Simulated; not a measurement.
# C₄H₁₀Cl₂GaN: one molecule under many settings

Aim: run C₄H₁₀Cl₂GaN under a spread of inputs, and see what each costs and gives.

Program: an electronic-structure code, Gaussian basis. Level of theory: the settings change from run to run. These are calculated values, not measurements.

## 1. The geometry

The geometry comes from an earlier relaxation with PBE0-D4 in a triple-zeta def2 set; it is a stationary point, not always the lowest conformer.

SMILES `CC[N](CC)[Ga]([Cl])[Cl]`, 18 atoms, charge 0, spin multiplicity 1.

Atoms are counted from 1 here; the program's logs count them from 0.

Bond lengths: C1–C2 1.520 Å, C1–H9 1.092 Å, C1–H10 1.093 Å, C1–H11 1.093 Å, C2–N3 1.452 Å, C2–H12 1.094 Å, C2–H13 1.097 Å, N3–C4 1.452 Å, N3–Ga6 1.797 Å, C4–C5 1.520 Å, C4–H14 1.097 Å, C4–H15 1.094 Å, C5–H16 1.093 Å, C5–H17 1.093 Å, C5–H18 1.092 Å, Ga6–Cl7 2.129 Å, Ga6–Cl8 2.129 Å. Angles: C2–C1–H9 111.7°, C2–C1–H10 110.5°, C2–C1–H11 110.6°, H9–C1–H10 108.0°, H9–C1–H11 107.7°, H10–C1–H11 108.2°, C1–C2–N3 113.5°, C1–C2–H12 109.1°, C1–C2–H13 109.8°, N3–C2–H12 108.9°, N3–C2–H13 109.3°, H12–C2–H13 105.9°, C2–N3–C4 116.5°, C2–N3–Ga6 121.8°, C4–N3–Ga6 121.8°, N3–C4–C5 113.6°, N3–C4–H14 109.3°, N3–C4–H15 108.9° and more.

## 2. BLYP/aug-cc-pVDZ

Set apart from the defaults: atoms shaken by 0.15 Å, D4 dispersion, high accuracy.

File in.yaml:

```yaml
crystal:
  periodic: [false, false, false]
  atoms:
    - {symbol: C, position_ang: [-0.036349, -1.365735, -1.752785]}
    - {symbol: C, position_ang: [-0.120580, 0.311140, -1.253770]}
    - {symbol: N, position_ang: [0.410273, 0.022668, 0.253261]}
    - {symbol: C, position_ang: [-0.149265, -0.104575, 1.204693]}
    - {symbol: C, position_ang: [-1.674135, 0.548649, 1.668321]}
    - {symbol: Ga, position_ang: [1.630986, 1.634938, 0.343809]}
    - {symbol: Cl, position_ang: [2.698661, 1.923486, 2.067298]}
    - {symbol: Cl, position_ang: [2.851943, 2.187762, -1.389140]}
    - {symbol: H, position_ang: [0.029114, -2.294340, -1.144264]}
    - {symbol: H, position_ang: [1.574751, -1.553791, -1.839711]}
    - {symbol: H, position_ang: [-0.017348, -1.617167, -2.879547]}
    - {symbol: H, position_ang: [0.577072, 0.660243, -2.131834]}
    - {symbol: H, position_ang: [-1.201372, -0.036642, -1.050223]}
    - {symbol: H, position_ang: [-0.058085, -1.344810, 1.106101]}
    - {symbol: H, position_ang: [0.374023, -0.671817, 2.189594]}
    - {symbol: H, position_ang: [-1.953359, -0.235766, 2.316851]}
    - {symbol: H, position_ang: [-1.397960, 1.550130, 1.916246]}
    - {symbol: H, position_ang: [-2.297285, 0.505529, 0.969599]}
basis:
  gaussian: {orbitals: aug-cc-pVDZ}
hamiltonian: {xc: {name: BLYP}, dispersion: d4}
accuracy: high
```

On the command line:

```bash
$ dft run in.yaml --threads 4 --pin off --events-out ev --progress --plain --max-ram 41984MiB --backend cuda --devices 0, --max-vram 37GiB
```

Output:

```text
Functional definition: BLYP
  name "BLYP"
  cite "Becke, Phys. Rev. A 38, 3098 (1988) doi:10.1103/PhysRevA.38.3098"
  cite "Lee, Yang & Parr, Phys. Rev. B 37, 785 (1988) doi:10.1103/PhysRevB.37.785"
  parameter beta = 0.0042
  parameter a = 0.04918
  parameter b = 0.132
  parameter c = 0.2533
  parameter d = 0.349
  exchange = b88_x(beta = beta)
  correlation = lyp_c(a = a, b = b, c = c, d = d)
5877 factors; integrals over basis functions are off by at most 4.4e-9 eV
mean field evaluation 1: about -83178.8536 eV, gradient 1.2e2 eV
mean field evaluation 2: about -82873.0871 eV, gradient 3.0e2 eV
mean field evaluation 4: about -83196.5774 eV, gradient 7.4e1 eV
mean field evaluation 8: about -83214.4038 eV, gradient 1.8e0 eV
mean field evaluation 16: about -83214.4122 eV, gradient 1.9e-3 eV
mean field -83214.41221867 eV, -3058.0732442818 hartree, gradient 8.0e-8 eV, S^2 0.000000; 0 other end points of the search recorded, 0 dependent functions left out
reference -83214.41229356 eV, -3058.0732470337 hartree; 53, 53 occupied and 242, 242 virtual orbitals, 5877 factors
Total energy: -83215.57414770 eV, -3058.1159443859 hartree
```

It took 9.5 s on 1 × H100 (card shared with other runs) with 4 threads of AMD EPYC 7R13, shared host; peak host memory 1.5 GiB.

## 3. RPA/ANO-RCC-VTZP

This run has unrestricted orbitals, correlated electrons set to all.

File in.yaml:

```yaml
crystal:
  periodic: [false, false, false]
  atoms:
    - {symbol: C, position_ang: [0.269025, -1.387548, -1.770385]}
    - {symbol: C, position_ang: [-0.140662, -0.016583, -1.256872]}
    - {symbol: N, position_ang: [0.388226, 0.291455, 0.059770]}
    - {symbol: C, position_ang: [-0.295113, -0.313235, 1.189138]}
    - {symbol: C, position_ang: [-1.586958, 0.393529, 1.566793]}
    - {symbol: Ga, position_ang: [1.811614, 1.366578, 0.279987]}
    - {symbol: Cl, position_ang: [2.589807, 1.751404, 2.223529]}
    - {symbol: Cl, position_ang: [2.751463, 2.280527, -1.397030]}
    - {symbol: H, position_ang: [-0.047013, -2.183405, -1.092364]}
    - {symbol: H, position_ang: [1.354532, -1.447239, -1.879129]}
    - {symbol: H, position_ang: [-0.183196, -1.582928, -2.746074]}
    - {symbol: H, position_ang: [0.199232, 0.746536, -1.962638]}
    - {symbol: H, position_ang: [-1.235109, 0.059420, -1.234838]}
    - {symbol: H, position_ang: [-0.500809, -1.367720, 0.966065]}
    - {symbol: H, position_ang: [0.377755, -0.314479, 2.051251]}
    - {symbol: H, position_ang: [-2.078294, -0.121694, 2.396126]}
    - {symbol: H, position_ang: [-1.384874, 1.421918, 1.875555]}
    - {symbol: H, position_ang: [-2.289636, 0.423445, 0.731124]}
basis:
  gaussian: {orbitals: ANO-RCC-VTZP}
magnetization: {spin_polarized: true, initial_magnetization: 0}
hamiltonian: {xc: {name: HF}}
correlation: {method: rpa, electrons: all}
```

Launched as before.

Output:

```text
Functional definition: HF
  name "HF"
  cite "Fock, Z. Phys. 61, 126 (1930) doi:10.1007/BF01340294"
  parent pbe
  exchange = exact_x
  correlation = 0
2351 factors; integrals over basis functions are off by at most 1.2e-3 eV
mean field evaluation 1: about -83699.6305 eV, gradient 3.3e1 eV
mean field evaluation 2: about -83699.8149 eV, gradient 3.3e1 eV
mean field evaluation 4: about -83705.3796 eV, gradient 5.6e0 eV
mean field evaluation 8: about -83705.4988 eV, gradient 3.7e-1 eV
mean field -83705.49959506 eV, -3076.1203724931 hartree, gradient 1.7e-6 eV, S^2 0.000000; 0 other end points of the search recorded, 0 dependent functions left out
reference -83705.49959506 eV, -3076.1203724931 hartree; 53, 53 occupied and 348, 348 virtual orbitals, 2351 factors
Total energy: -83771.48706728 eV, -3078.5453673691 hartree
Relativity: scalar
```

It took 13 s on 1 × H100 (card shared with other runs) with 4 threads of AMD EPYC 7R13, shared host; peak host memory 2.5 GiB.

⟨S²⟩ 0.000.

## 4. B97M-V/cc-pVTZ-DK

Set apart from the defaults: atoms shaken by 0.03 Å.

File in.yaml:

```yaml
crystal:
  periodic: [false, false, false]
  atoms:
    - {symbol: C, position_ang: [0.254366, -1.386176, -1.755941]}
    - {symbol: C, position_ang: [-0.065166, -0.013740, -1.241259]}
    - {symbol: N, position_ang: [0.361621, 0.316818, 0.010203]}
    - {symbol: C, position_ang: [-0.334871, -0.336420, 1.158697]}
    - {symbol: C, position_ang: [-1.544902, 0.445579, 1.555906]}
    - {symbol: Ga, position_ang: [1.783212, 1.375108, 0.274098]}
    - {symbol: Cl, position_ang: [2.583061, 1.739932, 2.242173]}
    - {symbol: Cl, position_ang: [2.788194, 2.304029, -1.432668]}
    - {symbol: H, position_ang: [-0.058540, -2.213193, -1.081178]}
    - {symbol: H, position_ang: [1.319100, -1.479628, -1.937229]}
    - {symbol: H, position_ang: [-0.184226, -1.584645, -2.751744]}
    - {symbol: H, position_ang: [0.214711, 0.749342, -1.936577]}
    - {symbol: H, position_ang: [-1.292391, 0.050056, -1.214671]}
    - {symbol: H, position_ang: [-0.529576, -1.405236, 0.960354]}
    - {symbol: H, position_ang: [0.366992, -0.321491, 2.020864]}
    - {symbol: H, position_ang: [-2.071953, -0.187608, 2.415932]}
    - {symbol: H, position_ang: [-1.363717, 1.403139, 1.906414]}
    - {symbol: H, position_ang: [-2.294739, 0.386268, 0.710186]}
basis:
  gaussian: {orbitals: cc-pVTZ-DK}
hamiltonian: {xc: {name: B97M-V}}
output: {forces: true}
```

Same command.

Output (excerpt; [...] marks lines left out):

```text
Functional definition: B97M-V
  name "B97M-V"
  cite "Mardirossian & Head-Gordon, J. Chem. Phys. 142, 074111 (2015) doi:10.1063/1.4907719"
  cite "Becke, J. Chem. Phys. 107, 8554 (1997) doi:10.1063/1.475007"
  cite "Vydrov & Van Voorhis, J. Chem. Phys. 133, 244103 (2010) doi:10.1063/1.3521275"
  # Of w^i u^j: cxij and so on, Table III.
[...]
  gx(w, u) = cx00 + cx01*u + cx02*u^2 + (cx10 + cx11*u)*w
  gss(w, u) = css00 + css02*u^2 + css10*w + (css32*w^3 + css42*w^4)*u^2
  gos(w, u) = cos00 + cos01*u + cos03*u^3 + cos10*w + cos32*w^3*u^2
[...]
      + integral(e_c_pw_mod_opposite_spin*gos(b97_w_opposite, b97_u_opposite)) + vv10(b, c)
2364 factors; their error is unknown
[...]
mean field -83808.06749373 eV, -3079.8896732461 hartree, gradient 2.4e-5 eV, S^2 0.000000; 0 other end points of the search recorded, 0 dependent functions left out
[...]
Atom 8 at    -0.058540    -2.213193    -1.081178 Å, force     0.215983     0.735774    -0.454809 eV/Å
Atom 9 at     1.319100    -1.479628    -1.937229 Å, force     0.291733    -0.094366     0.266321 eV/Å
Atom 10 at    -0.184226    -1.584645    -2.751744 Å, force    -0.095214     0.262736     0.664515 eV/Å
Atom 11 at     0.214711     0.749342    -1.936577 Å, force     0.224770     0.239595    -0.582031 eV/Å
Atom 12 at    -1.292391     0.050056    -1.214671 Å, force     2.477201    -0.026942    -0.340730 eV/Å
Atom 13 at    -0.529576    -1.405236     0.960354 Å, force    -0.079871     0.680733    -0.123156 eV/Å
Atom 14 at     0.366992    -0.321491     2.020864 Å, force    -0.332259    -0.144007    -0.613849 eV/Å
Atom 15 at    -2.071953    -0.187608     2.415932 Å, force     1.005962     1.532506    -1.597202 eV/Å
Atom 16 at    -1.363717     1.403139     1.906414 Å, force     0.358487     1.676015     0.383970 eV/Å
Atom 17 at    -2.294739     0.386268     0.710186 Å, force     0.787533     0.638974     1.045514 eV/Å
Dipole moment:    -0.465724    -0.376175     0.001812 e Å
```

Run time: 6.5 s. Hardware: 1 × H100 (card shared with other runs) with 4 threads of AMD EPYC 7R13, shared host; peak host memory 1.1 GiB.

Largest force 5.221 eV/Å, dipole 2.88 D.

## 5. CCSD/def2-SVP

Set apart from the defaults: correlated electrons set to all, the search for lower states set to full.

File in.yaml:

```yaml
crystal:
  periodic: [false, false, false]
  atoms:
    - {symbol: C, position_ang: [0.269025, -1.387548, -1.770385]}
    - {symbol: C, position_ang: [-0.140662, -0.016583, -1.256872]}
    - {symbol: N, position_ang: [0.388226, 0.291455, 0.059770]}
    - {symbol: C, position_ang: [-0.295113, -0.313235, 1.189138]}
    - {symbol: C, position_ang: [-1.586958, 0.393529, 1.566793]}
    - {symbol: Ga, position_ang: [1.811614, 1.366578, 0.279987]}
    - {symbol: Cl, position_ang: [2.589807, 1.751404, 2.223529]}
    - {symbol: Cl, position_ang: [2.751463, 2.280527, -1.397030]}
    - {symbol: H, position_ang: [-0.047013, -2.183405, -1.092364]}
    - {symbol: H, position_ang: [1.354532, -1.447239, -1.879129]}
    - {symbol: H, position_ang: [-0.183196, -1.582928, -2.746074]}
    - {symbol: H, position_ang: [0.199232, 0.746536, -1.962638]}
    - {symbol: H, position_ang: [-1.235109, 0.059420, -1.234838]}
    - {symbol: H, position_ang: [-0.500809, -1.367720, 0.966065]}
    - {symbol: H, position_ang: [0.377755, -0.314479, 2.051251]}
    - {symbol: H, position_ang: [-2.078294, -0.121694, 2.396126]}
    - {symbol: H, position_ang: [-1.384874, 1.421918, 1.875555]}
    - {symbol: H, position_ang: [-2.289636, 0.423445, 0.731124]}
basis:
  gaussian: {orbitals: def2-SVP}
hamiltonian: {xc: {name: HF}}
correlation: {method: ccsd, electrons: all}
scf: {lower_state_search: full}
```

Same command.

Output (excerpt; [...] marks lines left out):

```text
Functional definition: HF
  name "HF"
  cite "Fock, Z. Phys. 61, 126 (1930) doi:10.1007/BF01340294"
  parent pbe
[...]
1881 factors; integrals over basis functions are off by at most 1.4e-3 eV
[...]
mean field -83088.35195504 eV, -3053.4406150401 hartree, gradient 1.8e-6 eV, S^2 0.000000; 0 other end points of the search recorded, 0 dependent functions left out
reference -83088.35195504 eV, -3053.4406150401 hartree; 53, 53 occupied and 135, 135 virtual orbitals, 1881 factors
second order -35.26239357 eV of doubles, -0.00000000 eV of singles
cycle   1  -35.78181923 eV  change   -5.2e-1 eV  update   1.3e-1
[...]
cycle   8  -36.91443318 eV  change    5.1e-5 eV  update   1.1e-4
Total energy: -83125.26638822 eV, -3054.7971954380 hartree
```

It took 4.9 s on 1 × H100 (card shared with other runs) with 4 threads of AMD EPYC 7R13, shared host.

T1 0.008.

## 6. wB97M-V/cc-pVTZ

Options: charge +1, multiplicity 2, coordinates scaled by 1.12.

File in.yaml:

```yaml
crystal:
  periodic: [false, false, false]
  atoms:
    - {symbol: C, position_ang: [0.301308, -1.554054, -1.982831]}
    - {symbol: C, position_ang: [-0.157541, -0.018573, -1.407696]}
    - {symbol: N, position_ang: [0.434813, 0.326429, 0.066943]}
    - {symbol: C, position_ang: [-0.330526, -0.350823, 1.331835]}
    - {symbol: C, position_ang: [-1.777392, 0.440752, 1.754808]}
    - {symbol: Ga, position_ang: [2.029008, 1.530567, 0.313586]}
    - {symbol: Cl, position_ang: [2.900584, 1.961572, 2.490353]}
    - {symbol: Cl, position_ang: [3.081638, 2.554190, -1.564673]}
    - {symbol: H, position_ang: [-0.052654, -2.445413, -1.223447]}
    - {symbol: H, position_ang: [1.517075, -1.620908, -2.104624]}
    - {symbol: H, position_ang: [-0.205180, -1.772879, -3.075602]}
    - {symbol: H, position_ang: [0.223140, 0.836120, -2.198154]}
    - {symbol: H, position_ang: [-1.383322, 0.066551, -1.383019]}
    - {symbol: H, position_ang: [-0.560906, -1.531846, 1.081993]}
    - {symbol: H, position_ang: [0.423085, -0.352217, 2.297401]}
    - {symbol: H, position_ang: [-2.327689, -0.136298, 2.683661]}
    - {symbol: H, position_ang: [-1.551059, 1.592548, 2.100622]}
    - {symbol: H, position_ang: [-2.564392, 0.474258, 0.818859]}
basis:
  gaussian: {orbitals: cc-pVTZ}
total_charge: 1
magnetization: {spin_polarized: true, initial_magnetization: 1}
hamiltonian: {xc: {name: wB97M-V}}
output: {forces: true}
```

Same command.

Output:

```text
Functional definition: wB97M-V
  name "wB97M-V"
  cite "Mardirossian & Head-Gordon, J. Chem. Phys. 144, 214110 (2016) doi:10.1063/1.4952647"
  cite "Becke, J. Chem. Phys. 107, 8554 (1997) doi:10.1063/1.475007"
  cite "Vydrov & Van Voorhis, J. Chem. Phys. 133, 244103 (2010) doi:10.1063/1.3521275"
  # Of w^i u^j: cxij and so on, Table III.
  parameter omega = 0.3/bohr
  parameter cx = 0.15
  parameter cx01 = 1.007
  parameter cx10 = 0.259
  parameter css00 = 0.443
  parameter css04 = -1.437
  parameter css10 = -4.535
  parameter css20 = -3.390
  parameter css43 = 4.278
  parameter cos00 = 1.000
  parameter cos10 = 1.358
  parameter cos20 = 2.924
  parameter cos21 = -8.812
  parameter cos60 = -1.390
  parameter cos61 = 9.142
  parameter b = 6.0
  parameter c = 0.01
  gx(w, u) = 1 - cx + cx01*u + cx10*w
  gss(w, u) = css00 + css04*u^4 + css10*w + css20*w^2 + css43*w^4*u^3
  gos(w, u) = cos00 + cos10*w + (cos20 + cos21*u)*w^2 + (cos60 + cos61*u)*w^6
  exchange = spin_sum(e_x_unif_sr(omega)*gx(b97_w, b97_u_x)) + cx*exact_x_sr(omega) + exact_x_lr(omega)
  correlation = spin_sum(e_c_pw_mod_same_spin*gss(b97_w, b97_u_same))
      + integral(e_c_pw_mod_opposite_spin*gos(b97_w_opposite, b97_u_opposite)) + vv10(b, c)
2363 factors; their error is unknown
552 factors; integrals over basis functions are off by at most 3.3e-5 eV
mean field evaluation 1: about -83205.1071 eV, gradient 3.6e1 eV
mean field evaluation 2: about -83207.3558 eV, gradient 3.1e1 eV
mean field evaluation 4: about -83211.6388 eV, gradient 1.9e0 eV
mean field evaluation 8: about -83211.6939 eV, gradient 1.9e-1 eV
mean field evaluation 16: about -83211.8608 eV, gradient 7.0e-3 eV
mean field -83211.86083101 eV, -3057.9794825146 hartree, gradient 4.1e-5 eV, S^2 0.757372; 0 other end points of the search recorded, 0 dependent functions left out
the calculation of the forces begins
reference -83211.86089788 eV, -3057.9794849721 hartree; 53, 52 occupied and 348, 349 virtual orbitals, 2363 factors
Total energy: -83211.86089788 eV, -3057.9794849721 hartree
Atom 0 at     0.301308    -1.554054    -1.982831 Å, force     0.519657    -0.715165     0.231666 eV/Å
Atom 1 at    -0.157541    -0.018573    -1.407696 Å, force    -0.577113     0.510450    -0.858622 eV/Å
Atom 2 at     0.434813     0.326429     0.066943 Å, force    -2.265572    -1.700740    -0.349241 eV/Å
Atom 3 at    -0.330526    -0.350823     1.331835 Å, force     0.168728    -0.822903     0.794936 eV/Å
Atom 4 at    -1.777392     0.440752     1.754808 Å, force    -0.498011     0.733598    -0.228659 eV/Å
Atom 5 at     2.029008     1.530567     0.313586 Å, force     1.930720     1.459888     0.300298 eV/Å
Atom 6 at     2.900584     1.961572     2.490353 Å, force    -1.359174    -0.728319    -2.875794 eV/Å
Atom 7 at     3.081638     2.554190    -1.564673 Å, force    -1.594100    -1.504341     2.417756 eV/Å
Atom 8 at    -0.052654    -2.445413    -1.223447 Å, force     0.864012     2.480199    -1.940029 eV/Å
Atom 9 at     1.517075    -1.620908    -2.104624 Å, force    -3.236716     0.289219     0.326937 eV/Å
Atom 10 at    -0.205180    -1.772879    -3.075602 Å, force     1.237918     0.916999     2.963354 eV/Å
Atom 11 at     0.223140     0.836120    -2.198154 Å, force    -0.718710    -2.195407     2.315758 eV/Å
Atom 12 at    -1.383322     0.066551    -1.383019 Å, force     3.273028    -0.320814     0.362786 eV/Å
Atom 13 at    -0.560906    -1.531846     1.081993 Å, force     0.609666     3.243132     0.237729 eV/Å
Atom 14 at     0.423085    -0.352217     2.297401 Å, force    -1.813365     0.291364    -2.706803 eV/Å
Atom 15 at    -2.327689    -0.136298     2.683661 Å, force     1.763855     1.343129    -2.498224 eV/Å
Atom 16 at    -1.551059     1.592548     2.100622 Å, force    -0.496795    -3.098021    -0.907047 eV/Å
Atom 17 at    -2.564392     0.474258     0.818859 Å, force     2.191973    -0.182268     2.413200 eV/Å
Dipole moment:    -1.405860    -1.061453    -0.217752 e Å
```

It took 8 s on 1 × H100 (card shared with other runs) with 4 threads of AMD EPYC 7R13, shared host; peak host memory 1.4 GiB.

Largest force 3.340 eV/Å, ⟨S²⟩ 0.757.

## 7. PBEsol/6-31G

Options: atoms shaken by 0.15 Å, high accuracy.

File in.yaml:

```yaml
crystal:
  periodic: [false, false, false]
  atoms:
    - {symbol: C, position_ang: [0.137508, -1.558328, -1.674584]}
    - {symbol: C, position_ang: [-0.193763, -0.017259, -1.064180]}
    - {symbol: N, position_ang: [0.532921, 0.209396, 0.207025]}
    - {symbol: C, position_ang: [0.073220, -0.405344, 0.902175]}
    - {symbol: C, position_ang: [-1.380488, 0.459763, 1.339771]}
    - {symbol: Ga, position_ang: [1.701523, 1.202320, 0.404873]}
    - {symbol: Cl, position_ang: [2.362549, 1.698723, 2.187496]}
    - {symbol: Cl, position_ang: [2.763287, 2.007429, -1.299570]}
    - {symbol: H, position_ang: [0.050591, -2.276285, -1.204538]}
    - {symbol: H, position_ang: [1.421684, -1.463322, -1.963665]}
    - {symbol: H, position_ang: [-0.345571, -1.660847, -2.783164]}
    - {symbol: H, position_ang: [-0.086887, 0.855788, -2.130454]}
    - {symbol: H, position_ang: [-1.177153, -0.064696, -1.244164]}
    - {symbol: H, position_ang: [-0.299153, -1.373512, 0.899029]}
    - {symbol: H, position_ang: [0.184154, -0.539062, 2.045540]}
    - {symbol: H, position_ang: [-1.975594, -0.438475, 2.400466]}
    - {symbol: H, position_ang: [-1.450992, 1.362600, 1.664899]}
    - {symbol: H, position_ang: [-2.326470, 0.375589, 1.024331]}
basis:
  gaussian: {orbitals: 6-31G}
hamiltonian: {xc: {name: PBEsol}}
accuracy: high
```

On the command line:

```bash
$ dft run in.yaml --threads 4 --pin off --events-out ev --progress --plain --max-ram 41984MiB --backend cpu
```

Output:

```text
Functional definition: PBEsol
  name "PBEsol"
  cite "Perdew et al., Phys. Rev. Lett. 100, 136406 (2008) doi:10.1103/PhysRevLett.100.136406"
  cite "Perdew, Burke & Ernzerhof, Phys. Rev. Lett. 77, 3865 (1996) doi:10.1103/PhysRevLett.77.3865"
  parent pbesol
  exchange = pbesol_x
  correlation = pbesol_c
2985 factors; integrals over basis functions are off by at most 1.7e-8 eV
mean field evaluation 1: about -83050.3034 eV, gradient 9.6e1 eV
mean field evaluation 2: about -82958.8514 eV, gradient 2.0e2 eV
mean field evaluation 4: about -83070.2345 eV, gradient 2.3e1 eV
mean field evaluation 8: about -83071.5377 eV, gradient 2.0e-1 eV
mean field evaluation 16: about -83071.5051 eV, gradient 1.6e-4 eV
mean field -83071.50512681 eV, -3052.8215055219 hartree, gradient 6.9e-8 eV, S^2 0.000000; 0 other end points of the search recorded, 0 dependent functions left out
reference -83071.50513166 eV, -3052.8215057001 hartree; 53, 53 occupied and 67, 67 virtual orbitals, 2985 factors
Total energy: -83071.50513166 eV, -3052.8215057001 hartree
```

It took 4.5 s on 4 threads of AMD EPYC 7R13, shared host.

(Continued in part 2 of 2.)
